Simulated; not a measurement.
# SrTl: properties at the relaxed cell, part 2 of 2

This session takes SrTl and sets out to see whether it has a gap, which orbitals make up the states near it and how charge is shared, compare with the cell as listed and measure the bulk modulus from energies at several volumes.

DFT PBE, scalar-relativistic, plane waves, PAW. Earlier steps stand in the parts before.

### Step 9. The cell scaled to 1.10 of its volume

File input.yaml:

```yaml
crystal:
  lattice:
    - [4.2446180233, 0.0, 0.0]
    - [0.0, 4.2446180233, 0.0]
    - [0.0, 0.0, 4.2446180233]
  atoms:
    - { symbol: Sr, position: [0.0, 0.0, 0.0] }
    - { symbol: Tl, position: [0.5, 0.5, 0.5] }
basis:
  ecutwfc: 420
kpoints:
  mp_grid: { grid: [10, 10, 10] }
hamiltonian:
  xc: pbe
scf:
  occupations: { method: gaussian, width: 0.1 }
output:
  forces: true
  stress: true
  eigenvalues: true
```

The run is started by

```
$ dft run input.yaml --threads 1 --pin off --max-ram 2560MiB --backend cpu --events-out ev --progress --plain --runs-dir out
```

Output, cut to the lines that bear on the results:

```text
Warning: RAYON_NUM_THREADS=1 ignored (pool sized by the plan → 1); use --threads N
[...]
Pseudopotentials: kind: paw
Pseudopotential: Sr, paw, valence charge 10, recommended cutoff 420 eV (normal), Sr.paw
Pseudopotential: Tl, paw, valence charge 13, recommended cutoff 420 eV (normal), Tl.paw
Functional definition: PBE
[...]
Crystal: 2 atoms, lattice volume = 76.474 Å³
Basis set: ecut = 420 eV, 1503 PW (Γ), exchange–correlation on 60×60×60 points (8 copies of the dense FFT grid, shifted against one another)
Bands: 16, of which v1, the nominal top of the filled ones, is band 12 counted from 1 (11 counted from 0)
Symmetry: 48 space group operations
Space group: Pm-3m (ITA 221), of the structure as read, at distance tolerance 4.2e-5 Å
k-points: 56 of 1000
[...]
SCF iter   1: F=—  HF=-14989.198557 eV  |F-HF|=—  |Δ(HF+E_count)|=         —  Δρ=1.06e-3  dr2=1.03e-3  ethr=1.77e-3  ⟨swp⟩=8.8  Hψ=5555  notcnv=0
[...]
SCF iter   6: F=-14989.199629 eV  HF=-14989.199629 eV  |F-HF|=7.64e-11  |Δ(HF+E_count)|=   3.59e-9  Δρ=8.18e-7  dr2=2.47e-10  ethr=1.21e-10  ⟨swp⟩=5.2  Hψ=4374  notcnv=0
[...]
SCF converged after 6 iterations
Free energy (F): -14989.199629 eV
[...]
E sigma→0 (E₀):  -14989.198436 eV
Entropy (-TS):   -0.002387 eV (-1.193 meV/atom)
Fermi energy:    7.384612 eV
[...]
--- Forces (eV/Å), atoms counted from 1 ---
  atom   1  Sr    -0.00000000     0.00000000     0.00000000
  atom   2  Tl     0.00000000    -0.00000000    -0.00000000
[...]
--- Stress (GPa, compression-positive) ---
       -1.899315      -0.000000       0.000000
        0.000000      -1.899315       0.000000
        0.000000       0.000000      -1.899315
  P = ⅓ Tr σ = -1.8993 GPa (-18.993 kbar)
--- Band table (eV; the first three rows and the last of 56) ---
  k-point 0: bands = ["-28.7301", "-10.6770", "-10.6770", "-10.6770", "-3.9140", "-3.9140", "-3.8477", "-3.8477", "-3.8477", "0.0659", "8.6920", "8.6920", "9.9234", "9.9234", "9.9234", "10.5333"]
[...]
```

Run time: 4.4 s. Hardware: 1 thread of AMD EPYC 7R43 (Zen 3), shared host; peak memory 0.42 GiB.

### Step 10. The cell scaled to 0.88 of its volume

input.yaml: that of step 9 with these lines changed.

```diff
@@ -2,5 +2,5 @@
   lattice:
-    - [4.2446180233, 0.0, 0.0]
-    - [0.0, 4.2446180233, 0.0]
-    - [0.0, 0.0, 4.2446180233]
+    - [3.940354324, 0.0, 0.0]
+    - [0.0, 3.940354324, 0.0]
+    - [0.0, 0.0, 3.940354324]
   atoms:
@@ -20 +20,5 @@
   eigenvalues: true
+  write_density: true
+  write_potential: true
+  elf: true
+  volumetric_format: npy
```

The run is started by

```
$ dft run input.yaml --threads 1 --pin off --max-ram 2560MiB --backend cpu --events-out ev --progress --plain --runs-dir out
```

Output, cut to the lines that bear on the results:

```text
Warning: RAYON_NUM_THREADS=1 ignored (pool sized by the plan → 1); use --threads N
[...]
[... 4 set-up lines as earlier in the session ...]
[...]
Crystal: 2 atoms, lattice volume = 61.179 Å³
Basis set: ecut = 420 eV, 1213 PW (Γ), exchange–correlation on 54×54×54 points (8 copies of the dense FFT grid, shifted against one another)
Bands: 16, of which v1, the nominal top of the filled ones, is band 12 counted from 1 (11 counted from 0)
[... 1 set-up line as earlier in the session ...]
Space group: Pm-3m (ITA 221), of the structure as read, at distance tolerance 3.9e-5 Å
k-points: 56 of 1000
[...]
SCF iter   1: F=—  HF=-14989.139086 eV  |F-HF|=—  |Δ(HF+E_count)|=         —  Δρ=9.73e-4  dr2=7.31e-4  ethr=1.77e-3  ⟨swp⟩=8.2  Hψ=5659  notcnv=0
[...]
SCF iter   6: F=-14989.140217 eV  HF=-14989.140217 eV  |F-HF|=5.54e-9  |Δ(HF+E_count)|=  3.75e-10  Δρ=2.71e-6  dr2=8.65e-9  ethr=2.86e-10  ⟨swp⟩=8.9  Hψ=7060  notcnv=0
[...]
SCF converged after 6 iterations
Free energy (F): -14989.140217 eV
[...]
E sigma→0 (E₀):  -14989.139350 eV
Entropy (-TS):   -0.001733 eV (-0.866 meV/atom)
Fermi energy:    9.944066 eV
[...]
--- Forces (eV/Å), atoms counted from 1 ---
  atom   1  Sr    -0.00000000    -0.00000000     0.00000000
  atom   2  Tl     0.00000000    -0.00000000     0.00000000
[...]
--- Stress (GPa, compression-positive) ---
        4.435906       0.000000       0.000000
        0.000000       4.435906       0.000000
        0.000000       0.000000       4.435906
  P = ⅓ Tr σ = 4.4359 GPa (44.359 kbar)
--- Band table (eV; the first three rows and the last of 56) ---
  k-point 0: bands = ["-25.7738", "-7.7333", "-7.7333", "-7.7333", "-1.6948", "-1.6948", "-1.5422", "-1.5422", "-1.5422", "1.7359", "11.0935", "11.0935", "12.9575", "12.9575", "12.9575", "15.0083"]
[...]
```

Run time: 7.8 s. Hardware: 1 thread of AMD EPYC 7R43 (Zen 3), shared host; peak memory 0.41 GiB.

Density in a lattice plane of the grid's cell (edges 3.94 and 3.94 Å, at 0.000 of the third edge), which holds Sr.

Ten even steps from '0' (0.05 e/Å³) to '9' (2.73 e/Å³):
```
679974100000000000147997
999753100000000000135799
887531000000000000013578
543210000000000000001234
211100000000000000000111
000000000000000000000000
000000000000000000000000
000000000000000000000000
000000000000000000000000
000000000000000000000000
000000000000000000000000
000000000000000000000000
000000000000000000000000
000000000000000000000000
211100000000000000000111
543210000000000000001234
887531000000000000013578
999753100000000000135799
679974100000000000147997
358974200000000000247985
```
Columns run along the first of these edges and rows up along the second, over one cell in 24 and 20 even steps from the bottom left corner. Atoms in the plane (fractional): Sr at (0.00, 0.00).

ELF in the same plane.

Values, 12 rows by 12 columns:
```
0.40 0.69 0.85 0.63 0.12 0.06 0.10 0.06 0.12 0.63 0.85 0.69
0.84 0.85 0.75 0.32 0.08 0.11 0.17 0.11 0.08 0.32 0.75 0.85
0.73 0.63 0.32 0.08 0.10 0.21 0.28 0.21 0.10 0.08 0.32 0.63
0.16 0.12 0.08 0.10 0.21 0.31 0.34 0.31 0.21 0.10 0.08 0.12
0.05 0.06 0.11 0.21 0.31 0.35 0.36 0.35 0.31 0.21 0.11 0.06
0.07 0.10 0.17 0.28 0.34 0.36 0.36 0.36 0.34 0.28 0.17 0.10
0.05 0.06 0.11 0.21 0.31 0.35 0.36 0.35 0.31 0.21 0.11 0.06
0.16 0.12 0.08 0.10 0.21 0.31 0.34 0.31 0.21 0.10 0.08 0.12
0.73 0.63 0.32 0.08 0.10 0.21 0.28 0.21 0.10 0.08 0.32 0.63
0.84 0.85 0.75 0.32 0.08 0.11 0.17 0.11 0.08 0.32 0.75 0.85
0.40 0.69 0.85 0.63 0.12 0.06 0.10 0.06 0.12 0.63 0.85 0.69
0.00 0.40 0.84 0.73 0.16 0.05 0.07 0.05 0.16 0.73 0.84 0.40
```
Columns run along the first of these edges and rows up along the second, over one cell in 12 and 12 even steps from the bottom left corner. Atoms in the plane (fractional): Sr at (0.00, 0.00).

Both are smooth fields of the valence electrons: close to the nuclei they are not physical.

### Step 11. Fit of the equation of state

| volume (Å³/atom) | energy above the lowest point (meV/atom) | pressure (GPa) | gap on the mesh (eV) |
| --- | --- | --- | --- |
| 30.590 | 51.7 | 4.44 | 0.00 |
| 31.633 | 27.5 | 3.04 | 0.00 |
| 32.675 | 11.7 | 1.87 | 0.00 |
| 33.718 | 2.9 | 0.88 | 0.00 |
| 34.761 | 0.0 | 0.04 | 0.00 |
| 35.804 | 2.1 | -0.66 | 0.00 |
| 36.847 | 8.4 | -1.25 | 0.00 |
| 38.237 | 22.2 | -1.90 | 0.00 |

### Step 12. Outcome

The summary covers parts 1 to 2.

```
                     quantity                                                            value
                          gap                                                     none (metal)
    states at the Fermi level                                             1.12 per eV per cell
                Bader charges                                             Sr +1.21, Tl -1.21 e
                  listed cell  10.5 meV/atom above the relaxed cell, 1.8 GPa, gap none (metal)
equilibrium volume of the fit                                                    34.81 Å³/atom
                 bulk modulus                                                           25 GPa
      its pressure derivative                                                              4.7
```

Bands cross the Fermi level: a metal at this level of theory. Of the projected weight within 0.25 eV of the Fermi level, the largest part is Tl 6p (92 %). The projections leave out shells that the potentials don't hold, such as empty d states. Charge transfer between the atoms is strong (Bader charges up to 1.2 e). The listed cell costs 10.5 meV/atom and carries a pressure of 1.8 GPa at this level. The fit puts the minimum at 34.81 Å³/atom with B = 25 GPa and B' = 4.7. Spin-orbit coupling is left out, which matters for the bands of Tl.
